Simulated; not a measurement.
# GePd2: a trial structure relaxed, part 2 of 2

Where does this trial cell of GePd2 go when cell and atoms are let free?

DFT PBE, scalar-relativistic, plane waves, PAW. The steps go on from the part before.

## (4) Full relaxation

Contents of input.yaml:

```yaml
crystal:
  lattice:
    - [6.69313917, 0.0, 0.0]
    - [-3.34656958, 5.79642855, 0.0]
    - [0.0, 0.0, 3.49794078]
  atoms:
    - { symbol: Ge, position: [0.66666667, 0.33333333, 0.0] }
    - { symbol: Ge, position: [0.33333333, 0.66666667, 0.0] }
    - { symbol: Ge, position: [0.0, 0.0, 0.5] }
    - { symbol: Pd, position: [0.60638236, 0.0, 0.5] }
    - { symbol: Pd, position: [0.39361764, 0.39361764, 0.5] }
    - { symbol: Pd, position: [0.0, 0.60638236, 0.5] }
    - { symbol: Pd, position: [0.0, 0.26660061, 0.0] }
    - { symbol: Pd, position: [0.73339939, 0.73339939, 0.0] }
    - { symbol: Pd, position: [0.26660061, 0.0, 0.0] }
basis:
  ecutwfc: 420
kpoints:
  mp_grid: { grid: [6, 6, 10] }
hamiltonian:
  xc: pbe
scf:
  occupations: { method: gaussian, width: 0.1 }
output:
  forces: true
  stress: true
  eigenvalues: true
relax:
  adjacent_minimum: "off"
  f_tol: 0.01
  max_steps: 80
  cell: { stress_tol: 0.05 }
```

Run with:

```bash
$ dft run input.yaml --threads 1 --pin off --max-ram 2560MiB --backend cpu --events-out ev --progress --plain --runs-dir out
```

Standard output:

```text
Warning: RAYON_NUM_THREADS=1 ignored (pool sized by the plan → 1); use --threads N
Engine: dft, aarch64-unknown-linux-gnu
Pseudopotentials: kind: paw
Pseudopotential: Ge, paw, valence charge 14, recommended cutoff 420 eV (normal), Ge.paw
Pseudopotential: Pd, paw, valence charge 18, recommended cutoff 420 eV (normal), Pd.paw
Functional definition: PBE
  parameter kappa = 0.804
  parameter beta = 0.06672455060314922
  exchange = pbe_x(kappa = kappa, mu = beta*pi^2/3)
  correlation = pbe_c(beta = beta)
Crystal: 9 atoms, lattice volume = 135.707 Å³
Basis set: ecut = 420 eV, 2687 PW (Γ), exchange–correlation on 90×90×48 points (8 copies of the dense FFT grid, shifted against one another)
Bands: 90, of which v1, the nominal top of the filled ones, is band 75 counted from 1 (74 counted from 0)
Symmetry: 12 space group operations
Space group: P-62m (ITA 189), of the structure as read, at distance tolerance 5.1e-5 Å
k-points: 42 of 360 (time reversal used)
Non-local potential: Ge, projectors of the file, l = 0: 2, l = 1: 2, l = 2: 3, l = 3: 1
Non-local potential: Pd, projectors of the file, l = 0: 2, l = 1: 2, l = 2: 2, l = 3: 1
PAW form: soft (Blöchl's): semilocal exchange-correlation on the pseudo side does not see the compensation charge
PAW one-centre angular grid: Ge, 590 points (default); XC on 64 Gauss nodes
PAW one-centre angular grid: Pd, 590 points (default); XC on 64 Gauss nodes
Initial density: superposition of atomic densities (neutral atoms: chi_scale 0, normalization atom), corrected by the library's trained network
Initial wavefunctions: pseudopotential atomic-orbital guess
Functional: x = pbe(κ = 0.804, μ = 0.2195149727645171), c = pbe(β = 0.06672455060314922)
SCF iter   1: F=—  HF=-54726.822017 eV  |F-HF|=—  |Δ(HF+E_count)|=         —  Δρ=4.54e-3  dr2=1.48e-2  ethr=1.77e-3  ⟨swp⟩=5.9  Hψ=13723  notcnv=0  defer=27
preconditioner: auto → Kerker (q_TF=auto, 2.774 Å⁻¹)  [metal: Δε(μ)=0.051 eV  Ē_g=15.013 eV  σ=0.100 eV  W_gap=0.27  n_scr=44 (ndim 8)  ℏωp=32.2 eV  f_vac=0.000  D(μ)=1.42/eV (n_scr^D=6)]
SCF iter   2: F=—  HF=-54726.821336 eV  |F-HF|=—  |Δ(HF+E_count)|=   6.81e-4  Δρ=2.41e-3  dr2=5.25e-3  ethr=9.89e-6  ⟨swp⟩=1.2  Hψ=4394  notcnv=0  defer=35
SCF iter   3: F=—  HF=-54726.820622 eV  |F-HF|=—  |Δ(HF+E_count)|=   7.14e-4  Δρ=3.80e-4  dr2=4.35e-4  ethr=3.50e-6  ⟨swp⟩=2.1  Hψ=5015  notcnv=0  defer=35
SCF iter   4: F=—  HF=-54726.820527 eV  |F-HF|=—  |Δ(HF+E_count)|=   9.53e-5  Δρ=1.62e-4  dr2=5.78e-5  ethr=2.90e-7  ⟨swp⟩=2.0  Hψ=5339  notcnv=0  defer=35
SCF iter   5: F=—  HF=-54726.820442 eV  |F-HF|=—  |Δ(HF+E_count)|=   8.47e-5  Δρ=6.49e-5  dr2=8.65e-6  ethr=3.86e-8  ⟨swp⟩=2.0  Hψ=5341  notcnv=0  defer=35
SCF iter   6: F=—  HF=-54726.820441 eV  |F-HF|=—  |Δ(HF+E_count)|=   1.50e-6  Δρ=2.19e-5  dr2=6.14e-7  ethr=5.77e-9  ⟨swp⟩=2.0  Hψ=5334  notcnv=0  defer=35
SCF iter   7: F=-54726.820441 eV  HF=-54726.820441 eV  |F-HF|=2.35e-8  |Δ(HF+E_count)|=   2.18e-8  Δρ=4.59e-6  dr2=3.77e-8  ethr=6.67e-11  ⟨swp⟩=8.1  Hψ=14567  notcnv=0
SCF 1 converged in 7 iterations: F = -54726.820441 eV  dr2 = 3.77e-8
relax step   1: F+E_penalty+E_count = -54726.82044066 eV  Δ(F+E_penalty+E_count) = +0.000e0 eV  max|allowed force component| = 5.525e-2 eV/Å  Δτ_max = 0.0000 Å  P = +3.774 GPa  Ω = 135.707 Å³  (7 SCF iters, dr2 threshold 1.00e-7 eV, accepted)
Crystal: 9 atoms, lattice volume = 140.131 Å³
Basis set: ecut = 420 eV, 2723 PW (Γ), exchange–correlation on 90×90×48 points (8 copies of the dense FFT grid, shifted against one another)
Initial density: handed on by an earlier stage of this run
Initial wavefunctions: those handed on with the density
iter 1 solved again at ethr=3.33e-5 eV; its pass at ethr=3.10e-3 eV (dr2=5.00e-2 eV) is discarded
SCF iter   1: F=—  HF=-54726.861221 eV  |F-HF|=—  |Δ(HF+E_count)|=         —  Δρ=4.79e-3  dr2=5.09e-2  ethr=3.33e-5  ⟨swp⟩=2.0  Hψ=14752  notcnv=0
preconditioner: auto → Kerker (q_TF=auto, 2.759 Å⁻¹)  [metal: Δε(μ)=0.066 eV  Ē_g=14.763 eV  σ=0.100 eV  W_gap=0.36  n_scr=44 (ndim 8)  ℏωp=31.7 eV  f_vac=0.000  D(μ)=1.79/eV (n_scr^D=6)]
SCF iter   2: F=—  HF=-54726.853508 eV  |F-HF|=—  |Δ(HF+E_count)|=   7.71e-3  Δρ=2.60e-3  dr2=1.58e-2  ethr=3.33e-5  ⟨swp⟩=1.0  Hψ=3780  notcnv=0
SCF iter   3: F=—  HF=-54726.850088 eV  |F-HF|=—  |Δ(HF+E_count)|=   3.42e-3  Δρ=6.69e-4  dr2=1.03e-3  ethr=1.05e-5  ⟨swp⟩=2.3  Hψ=5607  notcnv=0
SCF iter   4: F=—  HF=-54726.849814 eV  |F-HF|=—  |Δ(HF+E_count)|=   2.74e-4  Δρ=1.99e-4  dr2=5.85e-5  ethr=6.84e-7  ⟨swp⟩=2.0  Hψ=5886  notcnv=0
SCF iter   5: F=—  HF=-54726.849669 eV  |F-HF|=—  |Δ(HF+E_count)|=   1.45e-4  Δρ=8.91e-5  dr2=1.01e-5  ethr=3.90e-8  ⟨swp⟩=2.0  Hψ=5274  notcnv=0
SCF iter   6: F=-54726.849668 eV  HF=-54726.849669 eV  |F-HF|=3.12e-7  |Δ(HF+E_count)|=   4.43e-7  Δρ=1.59e-5  dr2=5.05e-7  ethr=6.00e-10  ⟨swp⟩=3.1  Hψ=15014  notcnv=0
SCF 2 converged in 6 iterations: F = -54726.849668 eV  dr2 = 5.05e-7
relax step   2: F+E_penalty+E_count = -54726.84966830 eV  Δ(F+E_penalty+E_count) = -2.923e-2 eV  max|allowed force component| = 2.748e-2 eV/Å  Δτ_max = 0.0027 Å  P = -1.354 GPa  Ω = 140.131 Å³  energy of the carried Pulay correction = -1.834e-3 eV  (6 SCF iters, dr2 threshold 9.00e-7 eV, accepted)
Crystal: 9 atoms, lattice volume = 138.913 Å³
Basis set: ecut = 420 eV, 2711 PW (Γ), exchange–correlation on 90×90×48 points (8 copies of the dense FFT grid, shifted against one another)
iter 1 solved again at ethr=2.28e-6 eV; its pass at ethr=3.10e-3 eV (dr2=3.42e-3 eV) is discarded
SCF iter   1: F=—  HF=-54726.857020 eV  |F-HF|=—  |Δ(HF+E_count)|=         —  Δρ=1.43e-3  dr2=3.97e-3  ethr=2.28e-6  ⟨swp⟩=2.1  Hψ=14918  notcnv=0
preconditioner: auto → Kerker (q_TF=auto, 2.763 Å⁻¹)  [metal: Δε(μ)=0.071 eV  Ē_g=14.836 eV  σ=0.100 eV  W_gap=0.38  n_scr=44 (ndim 8)  ℏωp=31.8 eV  f_vac=0.000  D(μ)=1.72/eV (n_scr^D=6)]
SCF iter   2: F=—  HF=-54726.856411 eV  |F-HF|=—  |Δ(HF+E_count)|=   6.09e-4  Δρ=7.66e-4  dr2=1.16e-3  ethr=2.28e-6  ⟨swp⟩=1.0  Hψ=3780  notcnv=0
SCF iter   3: F=—  HF=-54726.856137 eV  |F-HF|=—  |Δ(HF+E_count)|=   2.74e-4  Δρ=2.11e-4  dr2=1.03e-4  ethr=7.75e-7  ⟨swp⟩=2.1  Hψ=5931  notcnv=0
SCF iter   4: F=—  HF=-54726.856052 eV  |F-HF|=—  |Δ(HF+E_count)|=   8.44e-5  Δρ=5.65e-5  dr2=4.28e-6  ethr=6.87e-8  ⟨swp⟩=2.0  Hψ=5929  notcnv=0
SCF iter   5: F=—  HF=-54726.856050 eV  |F-HF|=—  |Δ(HF+E_count)|=   1.81e-6  Δρ=2.82e-5  dr2=9.30e-7  ethr=2.86e-9  ⟨swp⟩=2.0  Hψ=5110  notcnv=0
SCF iter   6: F=-54726.856050 eV  HF=-54726.856050 eV  |F-HF|=2.30e-8  |Δ(HF+E_count)|=   8.84e-8  Δρ=6.12e-6  dr2=5.50e-8  ethr=6.00e-10  ⟨swp⟩=5.1  Hψ=13727  notcnv=0
SCF 3 converged in 6 iterations: F = -54726.856050 eV  dr2 = 5.50e-8
relax step   3: F+E_penalty+E_count = -54726.85605024 eV  Δ(F+E_penalty+E_count) = -6.382e-3 eV  max|allowed force component| = 1.769e-2 eV/Å  Δτ_max = 0.0035 Å  P = -0.071 GPa  Ω = 138.913 Å³  energy of the carried Pulay correction = -1.335e-3 eV  (6 SCF iters, dr2 threshold 9.00e-7 eV, accepted)
Crystal: 9 atoms, lattice volume = 138.810 Å³
iter 1 solved again at ethr=1.44e-7 eV; its pass at ethr=3.10e-3 eV (dr2=2.16e-4 eV) is discarded
SCF iter   1: F=—  HF=-54726.856425 eV  |F-HF|=—  |Δ(HF+E_count)|=         —  Δρ=4.37e-4  dr2=1.85e-4  ethr=1.44e-7  ⟨swp⟩=2.0  Hψ=14112  notcnv=0
preconditioner: auto → Kerker (q_TF=auto, 2.764 Å⁻¹)  [metal: Δε(μ)=0.063 eV  Ē_g=14.838 eV  σ=0.100 eV  W_gap=0.34  n_scr=44 (ndim 8)  ℏωp=31.8 eV  f_vac=0.000  D(μ)=1.79/eV (n_scr^D=6)]
SCF iter   2: F=—  HF=-54726.856401 eV  |F-HF|=—  |Δ(HF+E_count)|=   2.37e-5  Δρ=2.53e-4  dr2=6.52e-5  ethr=1.23e-7  ⟨swp⟩=1.0  Hψ=3780  notcnv=0
SCF iter   3: F=—  HF=-54726.856300 eV  |F-HF|=—  |Δ(HF+E_count)|=   1.01e-4  Δρ=3.15e-5  dr2=1.03e-6  ethr=4.35e-8  ⟨swp⟩=2.0  Hψ=5260  notcnv=0
SCF iter   4: F=—  HF=-54726.856297 eV  |F-HF|=—  |Δ(HF+E_count)|=   2.87e-6  Δρ=1.21e-5  dr2=9.84e-8  ethr=6.85e-10  ⟨swp⟩=2.0  Hψ=5930  notcnv=0
iter 5 did not close the SCF: its close was put off for the readings that it lacked (scf_convergence_deferred on its scf_iter line)
SCF iter   5: F=-54726.856297 eV  HF=-54726.856297 eV  |F-HF|=1.94e-8  |Δ(HF+E_count)|=   5.91e-8  Δρ=4.43e-6  dr2=1.98e-8  ethr=6.56e-11  ⟨swp⟩=2.0  Hψ=5774  notcnv=0
SCF iter   6: F=-54726.856297 eV  HF=-54726.856297 eV  |F-HF|=1.53e-10  |Δ(HF+E_count)|=   5.32e-9  Δρ=1.85e-6  dr2=3.44e-9  ethr=1.32e-11  ⟨swp⟩=2.0  Hψ=11459  notcnv=0
SCF 4 converged in 6 iterations: F = -54726.856297 eV  dr2 = 3.44e-9
relax step   4: F+E_penalty+E_count = -54726.85629724 eV  Δ(F+E_penalty+E_count) = -2.470e-4 eV  max|allowed force component| = 9.313e-3 eV/Å  Δτ_max = 0.0025 Å  P = +0.028 GPa  Ω = 138.810 Å³  energy of the carried Pulay correction = -1.292e-3 eV  (6 SCF iters, dr2 threshold 3.22e-8 eV, accepted)
Basis set: ecut = 420 eV, 2711 PW (Γ), exchange–correlation on 96×96×48 points (8 copies of the dense FFT grid, shifted against one another)
Initial wavefunctions: pseudopotential atomic-orbital guess (no wavefunctions were taken with the density)
iter 1 solved again at ethr=1.57e-8 eV; its pass at ethr=3.10e-3 eV (dr2=2.36e-5 eV) is discarded
SCF iter   1: F=—  HF=-54726.855191 eV  |F-HF|=—  |Δ(HF+E_count)|=         —  Δρ=6.95e-4  dr2=1.44e-5  ethr=1.57e-8  ⟨swp⟩=3.4  Hψ=23012  notcnv=0
preconditioner: auto → Kerker (q_TF=auto, 2.764 Å⁻¹)  [metal: Δε(μ)=0.062 eV  Ē_g=14.838 eV  σ=0.100 eV  W_gap=0.34  n_scr=44 (ndim 8)  ℏωp=31.8 eV  f_vac=0.000  D(μ)=1.79/eV (n_scr^D=6)]
SCF iter   2: F=—  HF=-54726.856918 eV  |F-HF|=—  |Δ(HF+E_count)|=   1.73e-3  Δρ=3.54e-4  dr2=3.74e-6  ethr=9.57e-9  ⟨swp⟩=1.0  Hψ=3780  notcnv=0
SCF iter   3: F=—  HF=-54726.857491 eV  |F-HF|=—  |Δ(HF+E_count)|=   5.74e-4  Δρ=9.08e-6  dr2=1.95e-8  ethr=2.50e-9  ⟨swp⟩=1.0  Hψ=3780  notcnv=0
SCF iter   4: F=—  HF=-54726.857492 eV  |F-HF|=—  |Δ(HF+E_count)|=   1.80e-7  Δρ=1.84e-6  dr2=2.00e-9  ethr=1.30e-11  ⟨swp⟩=2.0  Hψ=5930  notcnv=0
SCF iter   5: F=—  HF=-54726.857492 eV  |F-HF|=—  |Δ(HF+E_count)|=   1.79e-9  Δρ=5.66e-7  dr2=3.05e-10  ethr=1.33e-12  ⟨swp⟩=2.0  Hψ=5867  notcnv=0
SCF iter   6: F=-54726.857492 eV  HF=-54726.857492 eV  |F-HF|=7.28e-12  |Δ(HF+E_count)|=  1.38e-10  Δρ=1.81e-7  dr2=4.13e-11  ethr=1.00e-12  ⟨swp⟩=4.2  Hψ=11713  notcnv=0
SCF 5 converged in 6 iterations: F = -54726.857492 eV  dr2 = 4.13e-11
relax step   5: F+E_penalty+E_count = -54726.85749163 eV  Δ(F+E_penalty+E_count) = -1.194e-3 eV  max|allowed force component| = 9.249e-3 eV/Å  Δτ_max = 0.0000 Å  P = +0.016 GPa  Ω = 138.810 Å³  stress off target by 2.81e-2 GPa  SCF on the basis re-selected at this cell (its energy is not comparable with the rows above)  (6 SCF iters)
basis re-selected at this cell: Δ(F+E_penalty+E_count) = -1.194e-3 eV, ΔP = -0.012 GPa vs the last step (what re-selecting the basis moved, of the pressure what is left beyond the Pulay correction that the steps carried, after the strain that the cell walked since its last selection, with what the two solves' SCF thresholds leave and, on support functions, any second-order correction that the steps lacked; it is no measure of the basis error at this ecutwfc). The dense FFT grid was sized anew with the basis: this SCF ran on 48×48×24 points, the steps before it on 45×45×24, so part of this shift can come from that change (see relax.cell in the input reference). This SCF's stress stands 2.81e-2 GPa from its target on what of the cell is left free (relax.cell.stress_tol is 5.00e-2 GPa) and its largest allowed force component is 9.25e-3 eV/Å (relax.f_tol is 1.00e-2 eV/Å): within both
SCF converged after 6 iterations
Free energy (F): -54726.857492 eV
Harris-Foulkes:  -54726.857492 eV  (|F-HF|=7.28e-12)
Internal energy: -54726.848535 eV  (E = F + TS)
E sigma→0 (E₀):  -54726.853013 eV
Entropy (-TS):   -0.008957 eV (-0.995 meV/atom)
Fermi energy:    17.461176 eV
--- Per-component energies (eV) ---
  E_band       = -1202.434560
  E_kinetic    = 3421.999073
  E_local      = -17233.900773  (includes V_loc(G=0)·N_el)
  E_nonlocal   = 2561.642539
  E_hartree    = 7218.928457
  E_xc         = -1241.088356
  E_vxc        = -1467.133780  (∫ρ·V_xc dr)
  E_paw        = -28566.345433  (= ΣΔE_a)
  E_vpaw       = -2922.900440  (= ΣTr[D̂ρ^β])
  E_aug_tail   = 0.002127  (compensation charges beyond the density's cutoff)
  E_ewald      = -20888.086169
  E_smearing   = -0.008957  (= −TS)
  E_closure    = -0.000000  (closes the sum)
  Σ components = -54726.857492   (vs F -54726.857492, Δ=0.00e0)
--- Forces (eV/Å), atoms counted from 1 ---
  atom   1  Ge    -0.00000000     0.00000000     0.00000000
  atom   2  Ge    -0.00000000    -0.00000000     0.00000000
  atom   3  Ge     0.00000000    -0.00000000    -0.00000000
  atom   4  Pd     0.00312349    -0.00000000     0.00000000
  atom   5  Pd    -0.00156175    -0.00270503     0.00000000
  atom   6  Pd    -0.00156175     0.00270503    -0.00000000
  atom   7  Pd    -0.00462456     0.00800998    -0.00000000
  atom   8  Pd    -0.00462456    -0.00800998     0.00000000
  atom   9  Pd     0.00924912    -0.00000000     0.00000000
  max |Σ_I F_I| component: 3.01e-17 eV/Å
--- Stress (GPa, compression-positive) ---
        0.028123      -0.000000       0.000000
       -0.000000       0.028123       0.000000
        0.000000       0.000000      -0.008690
  P = ⅓ Tr σ = 0.0159 GPa (0.159 kbar)
--- Band table (eV; the first three rows and the last of 42) ---
  k-point 0: bands = ["-67.2325", "-67.2299", "-67.2299", "-66.7991", "-66.7990", "-66.7990", "-33.0932", "-33.0574", "-33.0574", "-32.9980", "-32.9980", "-32.9889", "-32.8949", "-32.8830", "-32.8830", "-32.5561", "-32.5561", "-32.5514", "-32.5514", "-32.5485", "-32.5482", "-32.5324", "-32.5279", "-32.5279", "-7.2445", "-7.2402", "-7.2197", "-7.2197", "-7.2176", "-7.2176", "-7.2094", "-7.2058", "-7.2058", "-7.1988", "-7.1988", "-7.1940", "-7.1940", "-7.1825", "-7.1825", "6.2812", "7.8353", "8.2606", "12.0132", "12.0132", "12.2762", "12.2762", "12.6485", "12.9185", "13.1007", "13.1007", "13.1339", "13.8941", "13.8941", "13.9060", "13.9060", "14.1512", "14.2822", "14.2822", "14.3823", "14.3823", "14.8665", "14.8665", "14.9814", "14.9814", "15.2171", "15.3456", "15.7159", "15.7159", "15.8277", "15.8444", "15.8682", "16.0209", "16.0539", "16.0539", "16.2315", "16.2315", "18.5619", "20.8133", "21.7609", "21.7609", "22.4831", "22.7238", "24.0354", "24.0354", "24.5517", "24.8805", "25.8412", "27.0984", "27.0984", "27.2913"]
  k-point 1: bands = ["-67.2325", "-67.2299", "-67.2299", "-66.7991", "-66.7990", "-66.7990", "-33.0926", "-33.0576", "-33.0576", "-32.9979", "-32.9979", "-32.9882", "-32.8954", "-32.8853", "-32.8853", "-32.5565", "-32.5565", "-32.5510", "-32.5506", "-32.5506", "-32.5481", "-32.5328", "-32.5278", "-32.5278", "-7.2425", "-7.2383", "-7.2200", "-7.2200", "-7.2184", "-7.2184", "-7.2070", "-7.2063", "-7.2063", "-7.1986", "-7.1986", "-7.1939", "-7.1939", "-7.1824", "-7.1824", "6.3919", "7.8929", "8.2951", "12.0921", "12.0921", "12.3557", "12.3557", "12.6048", "12.9094", "13.1162", "13.1162", "13.1322", "13.6757", "13.6757", "13.8701", "13.8701", "14.0685", "14.0731", "14.0731", "14.5237", "14.5237", "15.0339", "15.0339", "15.0480", "15.1443", "15.1563", "15.1563", "15.7328", "15.7328", "15.7702", "15.7841", "16.0696", "16.0696", "16.1925", "16.2864", "16.2978", "16.2978", "17.9732", "20.5201", "21.6684", "21.7520", "21.7520", "22.3859", "24.2582", "24.2582", "25.7978", "25.8520", "25.8694", "25.8694", "26.4976", "26.7007"]
  k-point 2: bands = ["-67.2323", "-67.2298", "-67.2298", "-66.7991", "-66.7989", "-66.7989", "-33.0911", "-33.0582", "-33.0582", "-32.9975", "-32.9975", "-32.9865", "-32.8966", "-32.8912", "-32.8912", "-32.5576", "-32.5576", "-32.5560", "-32.5492", "-32.5490", "-32.5490", "-32.5340", "-32.5274", "-32.5274", "-7.2372", "-7.2332", "-7.2210", "-7.2210", "-7.2203", "-7.2203", "-7.2075", "-7.2075", "-7.2008", "-7.1983", "-7.1983", "-7.1937", "-7.1937", "-7.1822", "-7.1822", "6.7119", "8.0488", "8.3886", "12.2780", "12.2780", "12.4786", "12.5282", "12.5282", "12.8135", "13.0384", "13.0384", "13.1314", "13.5865", "13.5865", "13.6204", "13.6204", "13.8559", "14.1257", "14.1257", "14.4197", "14.4197", "14.8054", "14.8682", "15.3255", "15.3255", "15.4542", "15.4542", "15.6726", "15.7230", "15.7808", "15.7808", "16.1656", "16.1656", "16.5156", "16.5156", "16.6801", "16.7067", "16.9377", "19.7896", "20.3125", "21.6410", "21.6410", "22.4704", "24.0283", "24.0283", "24.7997", "24.7997", "25.3490", "25.3490", "27.1543", "27.1543"]
  k-point 41: bands = ["-67.2317", "-67.2295", "-67.2295", "-66.7988", "-66.7988", "-66.7986", "-33.0888", "-33.0576", "-33.0576", "-32.9981", "-32.9981", "-32.9814", "-32.9119", "-32.9005", "-32.9005", "-32.5652", "-32.5613", "-32.5613", "-32.5518", "-32.5518", "-32.5425", "-32.5296", "-32.5296", "-32.5285", "-7.2261", "-7.2243", "-7.2243", "-7.2226", "-7.2220", "-7.2220", "-7.2099", "-7.2099", "-7.1982", "-7.1954", "-7.1954", "-7.1932", "-7.1844", "-7.1817", "-7.1817", "8.1067", "8.5210", "8.5210", "11.1996", "11.9051", "11.9051", "12.8908", "12.8908", "13.0602", "13.1544", "13.1778", "13.1778", "13.4097", "13.6554", "13.6554", "14.1143", "14.1143", "14.1263", "14.2853", "14.3487", "14.3487", "14.4790", "14.4790", "15.0606", "15.5228", "15.5228", "15.5310", "15.5759", "15.5759", "15.6923", "16.0257", "16.1406", "16.2138", "16.2138", "16.2502", "16.2502", "19.0274", "19.2109", "19.2109", "19.8203", "19.8203", "20.5448", "21.7296", "23.5723", "23.5723", "23.8367", "23.8367", "24.0741", "24.0741", "24.5848", "25.0631"]
--- Relaxed structure (4 steps of the walk, 4 accepted, 1 SCFs on fresh bases) ---
  F+E_penalty+E_count = -54726.85749163 eV   max|allowed force component| = 9.249e-3 eV/Å   (the final SCF, on the basis selected at the relaxed cell)
  cell:  # Å, volume = 138.8098 Å³
    - [6.751445004069782, -2.9118986704020457e-9, 0.0]
    - [-3.3757224995131128, 5.846922887233913, 0.0]
    - [0.0, 0.0, 3.5163829807578657]
  atoms:
    - { symbol: Ge, position: [0.6666666666666665, 0.3333333333333333, 0.0] }
    - { symbol: Ge, position: [0.33333333333333326, 0.6666666666666667, 0.0] }
    - { symbol: Ge, position: [1.940897796272298e-20, -4.378602828963938e-21, 0.5] }
    - { symbol: Pd, position: [0.6074863559517903, -1.6200332296851047e-21, 0.5] }
    - { symbol: Pd, position: [0.39251364404820943, 0.39251364404820954, 0.5] }
    - { symbol: Pd, position: [-1.1102230246251565e-16, 0.6074863559517905, 0.5] }
    - { symbol: Pd, position: [-2.7755575615628914e-17, 0.26787812235608416, 0.0] }
    - { symbol: Pd, position: [0.7321218776439157, 0.7321218776439158, 0.0] }
    - { symbol: Pd, position: [0.2678781223560841, -8.374841810581413e-21, 0.0] }
```

It took 4.5 min on 1 thread of Arm Neoverse V2, shared host; peak memory 0.63 GiB.

Step by step:

```csv
step,energy from step 1 (eV/cell),largest force component (eV/Å),pressure (GPa),volume (Å³)
1,0.0000,0.0553,3.77,135.71
2,-0.0292,0.0275,-1.35,140.13
3,-0.0356,0.0177,-0.07,138.91
4,-0.0359,0.0093,0.03,138.81
5,-0.0371,0.0092,0.02,138.81
```

Step 1 is the start. Step 5 repeats the geometry before it on a plane-wave basis chosen anew for that cell, so its energy need not be comparable with the rows above.

|  | before | after | change |
| --- | --- | --- | --- |
| a (Å) | 6.693 | 6.751 | +0.9 % |
| b (Å) | 6.693 | 6.751 | +0.9 % |
| c (Å) | 3.498 | 3.516 | +0.5 % |
| volume (Å³/atom) | 15.08 | 15.42 | +2.3 % |
| shortest distance (Å) | 2.485 | 2.501 | +0.7 % |
| space group (0.01 Å) | P-62m | P-62m | same |

The run keeps the 12 symmetry operations of the start, so it could not have lowered the symmetry.

## (5) Summary of results

What follows sums up all 2 parts. Changes of volume or cell count from the first structure of part 1.

| quantity | value |
| --- | --- |
| symmetry at the end (tolerance 0.05 Å) | space group P-62m (No. 189) |
| conventional cell | a = 6.751 Å, b = 6.751 Å, c = 3.516 Å, α = 90.00°, β = 90.00°, γ = 120.00° |
| volume | 15.42 Å³/atom |
| energy over the elements | -0.53 eV/atom |
| gap on the mesh | none (metal) |

What this shows: The space group P-62m (No. 189) is kept, and the volume per atom grows by 2.3 % from the first guess. A negative formation energy is needed for stability but isn't enough; other structures and compounds were not set against it here. No finished test with a distortion of lower symmetry is shown, so the end may be a saddle point. Other magnetic orders were not searched.
